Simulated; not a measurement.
# Mo (111): surface energy and levels, part 2 of 2

This session takes Mo and sets out to cut the (111) surface, relax it and get its surface energy and levels.

DFT LDA, scalar-relativistic, plane waves, PAW.

### Step 5. Relaxing the (111) slab

input.yaml reads:

```yaml
crystal:
  lattice:
    - [4.4000774537, 0.0, 0.0]
    - [-2.2000387269, 3.8105788535, 0.0]
    - [0.0, 0.0, 27.5742686887]
  atoms:
    - { symbol: Mo, position: [0.6666666667, 0.3333333333, 0.2719927076] }
    - { symbol: Mo, position: [0.3333333333, 0.6666666667, 0.3045651779] }
    - { symbol: Mo, position: [0.0, 0.0, 0.3371376483] }
    - { symbol: Mo, position: [0.6666666667, 0.3333333333, 0.3697101186] }
    - { symbol: Mo, position: [0.3333333333, 0.6666666667, 0.402282589] }
    - { symbol: Mo, position: [0.0, 0.0, 0.4348550593] }
    - { symbol: Mo, position: [0.6666666667, 0.3333333333, 0.4674275297] }
    - { symbol: Mo, position: [0.3333333333, 0.6666666667, 0.5] }
    - { symbol: Mo, position: [0.0, 0.0, 0.5325724703] }
    - { symbol: Mo, position: [0.6666666667, 0.3333333333, 0.5651449407] }
    - { symbol: Mo, position: [0.3333333333, 0.6666666667, 0.597717411] }
    - { symbol: Mo, position: [0.0, 0.0, 0.6302898814] }
    - { symbol: Mo, position: [0.6666666667, 0.3333333333, 0.6628623517] }
    - { symbol: Mo, position: [0.3333333333, 0.6666666667, 0.6954348221] }
    - { symbol: Mo, position: [0.0, 0.0, 0.7280072924] }
basis:
  ecutwfc: 420
kpoints:
  mp_grid: { grid: [9, 9, 1] }
hamiltonian:
  xc: lda
scf:
  occupations: { method: gaussian, width: 0.1 }
output:
  forces: true
  eigenvalues: true
  write_density: true
  write_potential: true
  elf: true
  volumetric_format: npy
relax:
  adjacent_minimum: "off"
  f_tol: 0.02
  max_steps: 60
efield:
  axis: 3
  dipole_correction: true
```

The run is started by

```console
$ dft run input.yaml --threads 2 --pin off --max-ram 5120MiB --backend cpu --events-out ev --progress --plain --runs-dir out
```

What it wrote:

```text
Warning: RAYON_NUM_THREADS=2 ignored (pool sized by the plan → 2); use --threads N
Engine: dft, x86_64-unknown-linux-gnu
Pseudopotentials: kind: paw
Pseudopotential: Mo, paw, valence charge 14, recommended cutoff 420 eV (normal), Mo.paw
Functional definition: SPW92
  exchange = slater_x
  correlation = pw_c
Crystal: 15 atoms, lattice volume = 462.333 Å³
Basis set: ecut = 420 eV, 9051 PW (Γ)
Bands: 126, of which v1, the nominal top of the filled ones, is band 105 counted from 1 (104 counted from 0)
Symmetry: 6 space group operations
k-points: 12 of 81 (time reversal used)
Non-local potential: Mo, projectors of the file, l = 0: 3, l = 1: 2, l = 2: 2, l = 3: 1
PAW form: soft (Blöchl's): semilocal exchange-correlation on the pseudo side does not see the compensation charge
PAW frozen core: Mo, regenerated for the run's functional, and the local potential with it (the file was generated under x = pbe(κ = 0.804, μ = 0.2195149727645171), c = pbe(β = 0.06672455060314922))
PAW one-centre angular grid: Mo, 590 points (default); XC on 64 Gauss nodes
Initial density: superposition of atomic densities (neutral atoms: chi_scale 0, normalization atom), corrected by the library's trained network
Initial wavefunctions: pseudopotential atomic-orbital guess
Functional: x = slater, c = lda
SCF iter   1: F=—  HF=-72634.919966 eV  |F-HF|=—  |Δ(HF+E_count)|=         —  Δρ=9.28e-3  dr2=4.72e0  ethr=1.77e-3  p=0.000 e·Å  D=3.31e-13 V/Å  ΔV_dip=-0.00 eV  dr2_dipole=9.34e-8  V_vac-E_F(+/−)=3.84/3.84 eV  ⟨swp⟩=9.3  Hψ=7293  notcnv=0
efield: sawtooth ramp at fractional position 0.9500 (placed from the atoms, in the widest stretch of the axis that holds none; the zero of the levels goes with the place), width 0.1000; the density the first Hamiltonian is built on has a dipole p = 0.000 e·Å; the dipole correction subtracts the counter field D = 3.31e-13 V/Å, which shifts the + side's vacuum level by -0.00 eV against the − side's; the planar-averaged density in the ramp window peaks in size at 1.3e-4 e/Å³
preconditioner: auto → LDOS  [metal: Δε(μ)=0.025 eV  Ē_g=3.956 eV  σ=0.100 eV  W_gap=0.14  n_scr=110 (ndim 8)  ℏωp=16.4 eV  f_vac=0.443  D(μ)=12.55/eV (n_scr^D=96)  β→1.0]
SCF iter   2: F=—  HF=-72634.839285 eV  |F-HF|=—  |Δ(HF+E_count)|=   8.07e-2  Δρ=3.72e-3  dr2=1.34e-1  ethr=1.77e-3  p=0.000 e·Å  D=4.93e-7 V/Å  ΔV_dip=-0.00 eV  dr2_dipole=1.17e-7  V_vac-E_F(+/−)=3.90/3.90 eV  ⟨swp⟩=1.2  Hψ=1742  notcnv=0  defer=5
SCF iter   3: F=—  HF=-72634.833258 eV  |F-HF|=—  |Δ(HF+E_count)|=   6.03e-3  Δρ=2.79e-3  dr2=8.24e-2  ethr=6.38e-5  p=-0.000 e·Å  D=-1.49e-7 V/Å  ΔV_dip=0.00 eV  dr2_dipole=1.46e-9  V_vac-E_F(+/−)=3.92/3.92 eV  ⟨swp⟩=2.8  Hψ=2087  notcnv=0  defer=26
SCF iter   4: F=—  HF=-72634.824743 eV  |F-HF|=—  |Δ(HF+E_count)|=   8.52e-3  Δρ=2.53e-4  dr2=1.80e-3  ethr=3.93e-5  p=-0.000 e·Å  D=-3.00e-9 V/Å  ΔV_dip=0.00 eV  dr2_dipole=1.19e-9  V_vac-E_F(+/−)=3.93/3.93 eV  ⟨swp⟩=2.1  Hψ=1888  notcnv=0  defer=26
SCF iter   5: F=—  HF=-72634.825774 eV  |F-HF|=—  |Δ(HF+E_count)|=   1.03e-3  Δρ=1.50e-4  dr2=2.83e-4  ethr=8.56e-7  p=0.000 e·Å  D=3.99e-8 V/Å  ΔV_dip=-0.00 eV  dr2_dipole=8.71e-12  V_vac-E_F(+/−)=3.94/3.94 eV  ⟨swp⟩=2.2  Hψ=2100  notcnv=0  defer=7
SCF iter   6: F=—  HF=-72634.825756 eV  |F-HF|=—  |Δ(HF+E_count)|=   1.83e-5  Δρ=3.82e-5  dr2=2.65e-5  ethr=1.35e-7  p=0.000 e·Å  D=4.74e-8 V/Å  ΔV_dip=-0.00 eV  dr2_dipole=1.23e-11  V_vac-E_F(+/−)=3.95/3.95 eV  ⟨swp⟩=2.0  Hψ=1881  notcnv=0  defer=7
SCF iter   7: F=-72634.825751 eV  HF=-72634.825752 eV  |F-HF|=1.75e-6  |Δ(HF+E_count)|=   3.11e-6  Δρ=1.97e-5  dr2=4.05e-6  ethr=4.76e-9  p=0.000 e·Å  D=2.04e-8 V/Å  ΔV_dip=-0.00 eV  dr2_dipole=7.20e-12  V_vac-E_F(+/−)=3.95/3.95 eV  ⟨swp⟩=22.6  Hψ=16971  notcnv=0
SCF 1 converged in 7 iterations: F = -72634.825751 eV  dr2 = 4.05e-6
relax step   1: F+E_penalty+E_count = -72634.82575074 eV  Δ(F+E_penalty+E_count) = +0.000e0 eV  max|allowed force component| = 2.391e0 eV/Å  Δτ_max = 0.0000 Å  (7 SCF iters, dr2 threshold 1.00e-5 eV, accepted)
[... 14 lines left out ...]
relax step   2: F+E_penalty+E_count = -72635.56728534 eV  Δ(F+E_penalty+E_count) = -7.415e-1 eV  max|allowed force component| = 6.231e-1 eV/Å  Δτ_max = 0.1950 Å  (7 SCF iters, dr2 threshold 1.00e-4 eV, accepted)
[... 11 lines left out ...]
relax step   3: F+E_penalty+E_count = -72635.64368502 eV  Δ(F+E_penalty+E_count) = -7.640e-2 eV  max|allowed force component| = 3.693e-1 eV/Å  Δτ_max = 0.1169 Å  (7 SCF iters, dr2 threshold 2.43e-5 eV, accepted)
[... 9 lines left out ...]
relax step   4: F+E_penalty+E_count = -72635.65516327 eV  Δ(F+E_penalty+E_count) = -1.148e-2 eV  max|allowed force component| = 1.546e-1 eV/Å  Δτ_max = 0.0500 Å  (6 SCF iters, dr2 threshold 9.26e-6 eV, accepted)
[... 8 lines left out ...]
relax step   5: F+E_penalty+E_count = -72635.66019459 eV  Δ(F+E_penalty+E_count) = -5.031e-3 eV  max|allowed force component| = 1.198e-2 eV/Å  Δτ_max = 0.0136 Å  (5 SCF iters, dr2 threshold 4.19e-6 eV, accepted)
[... 8 lines left out ...]
relax step   6: F+E_penalty+E_count = -72635.66019606 eV  Δ(F+E_penalty+E_count) = -1.469e-6 eV  max|allowed force component| = 1.218e-2 eV/Å  Δτ_max = 0.0000 Å  (4 SCF iters, accepted)
WARN: The output density's exchange-correlation potential varies sharply where the density is thin. Do not read a vacuum level from v_tot or v_xc, or from such a field of the output density. On a cell that repeats whose density bears no net charge and no dipole along the vacuum's axis use v_es (v_loc + v_h of the components); under efield.dipole_correction with no amplitude use v_es + v_field, which holds any external_charges[].barrier, or the levels of the report's work_function block, which leave it out; under a non-zero efield.amplitude the vacuum is tilted and has no level; on a cell that repeats and bears such a dipole with no correction it is tilted too, and efield.dipole_correction with no amplitude gives each side of its ramp a level where efield: is served; in a cell that repeats whose density bears a net charge (total_charge, or a fill off its count) it is curved and has none; of a slab under crystal.periodic whose density bears no net charge use v_es, which has a level on each side, short of where the two are joined; of another it falls or rises all the way out and has none; of a slab beside external_charges read slab_vacuum_level instead, which it has where they leave it neutral. The grid or the basis barely resolves most such structure, and the values can differ between equally converged runs; as a rule a tighter scf.convergence.dr2_threshold does not remove it. Where the density itself ripples (under the LDA too) a higher basis.ecutwfc lessens it. The files hold the spikes' plane waves up to the density's cutoff. Files: v_tot_of_output_density and the like, and their columns of v_z.tsv (output.write_potential); v_xc_of_output_density and the like, and their columns of v_comp_z.tsv (output.write_potential_components). Measured: with its Gaussian average of σ = 0.25 Å subtracted twice, the exchange-correlation potential is over 0.1 eV at 26 of the grid points where the equally averaged density (valence and model cores) is under 1e-3 e/Å³, and 0.159 eV at the most among them, at an averaged density of 7.4e-6 e/Å³. The input density's (outcome.potential() and, of a run that writes arrays, v_tot and v_xc) is over 0.1 eV, so measured, at 26 points of its own thin density, 0.159 eV at the most. See output.write_potential in the manual, Limitations
SCF converged after 4 iterations
Free energy (F): -72635.660196 eV
Harris-Foulkes:  -72635.660196 eV  (|F-HF|=2.49e-8)
Internal energy: -72635.606788 eV  (E = F + TS)
E sigma→0 (E₀):  -72635.633492 eV
Entropy (-TS):   -0.053408 eV (-3.561 meV/atom)
Fermi energy:    8.437303 eV
Dipole field:    D = 0.000000 V/Å  (p = 0.000000 e·Å, saw-weighted, corrected)
Work function:   Φ+ = 4.3060 eV   Φ− = 4.3060 eV
Levels:          The Fermi level and band energies are counted from a zero that moves with the ramp; work functions are not
--- Per-component energies (eV) ---
  E_band       = -3447.154330
  E_kinetic    = 6637.952765
  E_local      = -304158.434729  (includes V_loc(G=0)·N_el)
  E_nonlocal   = 2228.310260
  E_hartree    = 148747.103250
  E_xc         = -2736.990240
  E_vxc        = -3430.843354  (∫ρ·V_xc dr)
  E_paw        = -46345.857809  (= ΣΔE_a)
  E_vpaw       = -2218.332036  (= ΣTr[D̂ρ^β])
  E_aug_tail   = 0.000479  (compensation charges beyond the density's cutoff)
  E_efield     = 0.000000  (sawtooth field / dipole correction)
  E_vefield    = 0.000000  (∫n·V_field dr)
  E_ewald      = 122985.216992
  E_core_change = 7.092243  (= ΣΔE_core)
  E_smearing   = -0.053408  (= −TS)
  E_closure    = -0.000000  (closes the sum)
  Σ components = -72635.660196   (vs F -72635.660196, Δ=0.00e0)
--- Forces (eV/Å), atoms counted from 1 ---
  atom   1  Mo    -0.00000000    -0.00000000    -0.00667417
  atom   2  Mo     0.00000000     0.00000000     0.00818055
  atom   3  Mo     0.00000000     0.00000000    -0.00354713
  atom   4  Mo    -0.00000000    -0.00000000     0.01218205
  atom   5  Mo    -0.00000000     0.00000000    -0.00523698
  atom   6  Mo    -0.00000000    -0.00000000    -0.00652383
  atom   7  Mo     0.00000000     0.00000000    -0.00258480
  atom   8  Mo     0.00000000     0.00000000     0.00000004
  atom   9  Mo    -0.00000000    -0.00000000     0.00258452
  atom  10  Mo     0.00000000     0.00000000     0.00652394
  atom  11  Mo     0.00000000    -0.00000000     0.00523679
  atom  12  Mo     0.00000000     0.00000000    -0.01218194
  atom  13  Mo    -0.00000000    -0.00000000     0.00354668
  atom  14  Mo    -0.00000000    -0.00000000    -0.00817985
  atom  15  Mo     0.00000000     0.00000000     0.00667469
  max |Σ_I F_I| component: 5.57e-7 eV/Å
--- Band table (eV; the first three rows and the last of 12) ---
  k-point 0: bands = ["-52.6478", "-52.5949", "-52.5247", "-52.4404", "-52.3880", "-52.3735", "-52.2910", "-52.2910", "-52.2798", "-52.2194", "-52.1820", "-52.1817", "-52.1603", "-51.9871", "-51.9867", "-27.2777", "-27.2428", "-27.0521", "-27.0173", "-27.0173", "-27.0133", "-27.0133", "-26.9830", "-26.9830", "-26.9685", "-26.9685", "-26.9355", "-26.9355", "-26.8829", "-26.8829", "-26.8665", "-26.8210", "-26.7974", "-26.7292", "-26.7292", "-26.6105", "-26.6105", "-26.5052", "-26.4603", "-26.4603", "-26.4579", "-26.4249", "-26.2875", "-26.2875", "-26.2089", "-26.1727", "-26.1271", "-26.1271", "-26.0832", "-25.9872", "-25.9872", "-25.9837", "-25.9073", "-25.9073", "-25.8826", "-25.8205", "-25.7331", "-25.7331", "-25.7331", "-25.7331", "1.3935", "2.0986", "2.9178", "2.9178", "3.0580", "3.4034", "3.4034", "4.1264", "4.1645", "4.1645", "4.6713", "4.8507", "5.0792", "5.0792", "5.2086", "5.3057", "5.3057", "5.3591", "5.3591", "5.3830", "5.4710", "5.4710", "5.7865", "5.8644", "5.8644", "5.9492", "5.9492", "5.9833", "5.9833", "6.1820", "6.3791", "6.3791", "6.5117", "6.5643", "6.5643", "6.6517", "6.7654", "6.7654", "7.0224", "7.2084", "7.2084", "7.2308", "7.2308", "7.3319", "8.0679", "8.5977", "9.2680", "9.7554", "9.7554", "9.7656", "9.7656", "9.9929", "9.9929", "10.1399", "10.1399", "10.2117", "10.2117", "10.2364", "10.2364", "10.5072", "10.5489", "10.5506", "10.5506", "10.8079", "10.8079", "10.8384"]
[... 3 lines left out ...]
--- Relaxed structure (6 steps of the walk, 6 accepted, 0 SCFs on fresh bases) ---
  F+E_penalty+E_count = -72635.66019606 eV   max|allowed force component| = 1.218e-2 eV/Å
  atoms:
    - { symbol: Mo, position: [0.6666666666666665, 0.3333333333333333, 0.2819351184485939] }
    - { symbol: Mo, position: [0.33333333333333326, 0.6666666666666666, 0.30736136655199237] }
    - { symbol: Mo, position: [-2.744754307890531e-18, -5.489508615731146e-19, 0.3330378599071806] }
    - { symbol: Mo, position: [0.6666666666666665, 0.3333333333333333, 0.3700283031225042] }
    - { symbol: Mo, position: [0.33333333333333326, 0.6666666666666666, 0.4019896413494398] }
    - { symbol: Mo, position: [3.0731196258177994e-19, 6.146239251579753e-20, 0.4353140854552902] }
    - { symbol: Mo, position: [0.6666666666666665, 0.3333333333333333, 0.4673590377160414] }
    - { symbol: Mo, position: [0.33333333333333326, 0.6666666666666666, 0.4999999998249925] }
    - { symbol: Mo, position: [4.585477687681638e-20, 9.17095537527892e-21, 0.5326409627262454] }
    - { symbol: Mo, position: [0.6666666666666665, 0.3333333333333333, 0.5646859142552704] }
    - { symbol: Mo, position: [0.33333333333333326, 0.6666666666666666, 0.5980103587394932] }
    - { symbol: Mo, position: [-2.130207019556134e-19, -4.2604140390735666e-20, 0.6299716963446756] }
    - { symbol: Mo, position: [0.6666666666666665, 0.3333333333333333, 0.6669621421423091] }
    - { symbol: Mo, position: [0.33333333333333326, 0.6666666666666666, 0.6926386325513549] }
    - { symbol: Mo, position: [-6.656313516171608e-18, -1.3312627032222215e-18, 0.7180648808646154] }
```

Run time: 88 s. Hardware: 2 threads of AMD EPYC 9R45 (Zen 5), shared host; peak memory 1.2 GiB.

Step by step:

```csv
step,energy from step 1 (eV/cell),largest force component (eV/Å)
1,0.0000,2.3908
2,-0.7415,0.6231
3,-0.8179,0.3693
4,-0.8294,0.1546
5,-0.8344,0.0120
6,-0.8344,0.0122
```

Step 1 is the start.

This gives work function 4.31 eV.

Plane-averaged electrostatic potential energy of an electron across the slab, counted from the Fermi level:

z (Å), V (eV) and a bar:
```
     2.01       4.31 ##############################
     2.59       4.31 ##############################
     2.87       4.31 ##############################
     3.45       4.30 ##############################
     4.02       4.30 ##############################
     4.31       4.30 ##############################
     4.88       4.27 ##############################
     5.46       4.18 ##############################
     5.74       4.06 ##############################
     6.32       3.36 #############################
     6.89       0.51 #########################
     7.18      -3.30 ###################
     7.76     -12.31 ######
     8.33     -16.64 
     8.62     -16.71 
     9.19     -14.18 ####
     9.77     -12.06 #######
    10.05     -11.90 #######
    10.63     -13.55 #####
    11.20     -12.90 #####
    11.49     -13.27 #####
    12.06     -12.95 #####
    12.64     -13.42 #####
    12.93     -12.98 #####
    13.50     -13.32 #####
    14.07     -13.32 #####
    14.65     -12.98 #####
    14.94     -13.42 #####
    15.51     -12.95 #####
    16.08     -13.27 #####
    16.37     -12.90 #####
    16.95     -13.55 #####
    17.52     -11.90 #######
    17.81     -12.06 #######
    18.38     -14.18 ####
    18.96     -16.71 
    19.24     -16.64 
    19.82     -12.31 ######
    20.39      -3.30 ###################
    20.68       0.51 #########################
    21.26       3.36 #############################
    21.83       4.06 ##############################
    22.12       4.18 ##############################
    22.69       4.27 ##############################
    23.27       4.30 ##############################
    23.55       4.30 ##############################
    24.13       4.30 ##############################
    24.70       4.31 ##############################
    24.99       4.31 ##############################
    25.56       4.31 ##############################
```

Density in a lattice plane of the grid's cell (edges 4.40 and 27.57 Å, at 0.000 of the third edge), which holds Mo.

Values in e/Å³, 12 rows by 6 columns:
```
0.00 0.00 0.00 0.00 0.00 0.00
0.00 0.00 0.00 0.00 0.00 0.00
1.33 0.29 0.07 0.06 0.07 0.29
0.86 0.41 0.30 0.38 0.30 0.41
0.41 0.29 0.29 0.39 0.29 0.29
1.09 0.40 0.29 0.36 0.29 0.40
4.85 1.09 0.29 0.30 0.29 1.09
6.38 2.32 0.31 0.28 0.31 2.32
0.03 0.04 0.07 0.10 0.07 0.04
0.00 0.00 0.00 0.00 0.00 0.00
0.00 0.00 0.00 0.00 0.00 0.00
0.00 0.00 0.00 0.00 0.00 0.00
```
Columns run along the first of these edges and rows up along the second, over one cell in 6 and 12 even steps from the bottom left corner. Atoms in the plane (fractional): Mo at (1.00, 0.33), Mo at (0.00, 0.44), Mo at (0.00, 0.53), Mo at (1.00, 0.63), Mo at (1.00, 0.72).

ELF in the same plane.

Ten even steps from '0' (0.00) to '9' (0.74):
```
000000
000000
000000
000100
823432
945354
944344
725352
955355
525352
965356
435353
954345
535453
233233
000000
000000
000000
000000
000000
```
Columns run along the first of these edges and rows up along the second, over one cell in 6 and 20 even steps from the bottom left corner. Atoms in the plane (fractional): Mo at (1.00, 0.33), Mo at (0.00, 0.44), Mo at (0.00, 0.53), Mo at (1.00, 0.63), Mo at (1.00, 0.72).

Both are smooth fields of the valence electrons: close to the nuclei they are not physical.

The highest ELF values outside the cores: 0.48 between the atoms, 1.7 Å from Mo.

### Step 6. Surface energy and levels of (111)

γ = (E_slab − N E_bulk) / (2A); here N = 15 and A = 16.77 Å².

|  | as cut | relaxed |
| --- | --- | --- |
| surface energy, mean of both faces | 3.89 J/m² | 3.49 J/m² |
| work function | 3.95 eV | 4.31 eV |
| dipole along +c (e·Å/cell) | 0.000 | 0.000 |

Spacings of the planes, from the bottom up:

| plane | atoms | spacing to the next, as cut (Å) | relaxed (Å) | change (%) | rumpling (Å) |
| --- | --- | --- | --- | --- | --- |
| 1 | Mo | 0.898 | 0.701 | -21.9 | 0.000 |
| 2 | Mo | 0.898 | 0.708 | -21.2 | 0.000 |
| 3 | Mo | 0.898 | 1.020 | +13.6 | 0.000 |
| 4 | Mo | 0.898 | 0.881 | -1.9 | 0.000 |
| 5 | Mo | 0.898 | 0.919 | +2.3 | 0.000 |
| 6 | Mo | 0.898 | 0.884 | -1.6 | 0.000 |
| 7 | Mo | 0.898 | 0.900 | +0.2 | 0.000 |
| 8 | Mo | 0.898 | 0.900 | +0.2 | 0.000 |
| 9 | Mo | 0.898 | 0.884 | -1.6 | 0.000 |
| 10 | Mo | 0.898 | 0.919 | +2.3 | 0.000 |
| 11 | Mo | 0.898 | 0.881 | -1.9 | 0.000 |
| 12 | Mo | 0.898 | 1.020 | +13.6 | 0.000 |
| 13 | Mo | 0.898 | 0.708 | -21.2 | 0.000 |
| 14 | Mo | 0.898 | 0.701 | -21.9 | 0.000 |
| 15 | Mo |  |  |  | 0.000 |

### Step 7. Summary of results

What follows sums up all 2 parts.

| quantity | value |
| --- | --- |
| surface energy, (111), cut with Mo on top | 3.49 J/m² |
| work function, (111), cut with Mo on top | 4.31 eV |

**Reading.** The outermost spacing of (111) contracts by 21.9 %, and relaxation gains 0.401 J/m² a face.
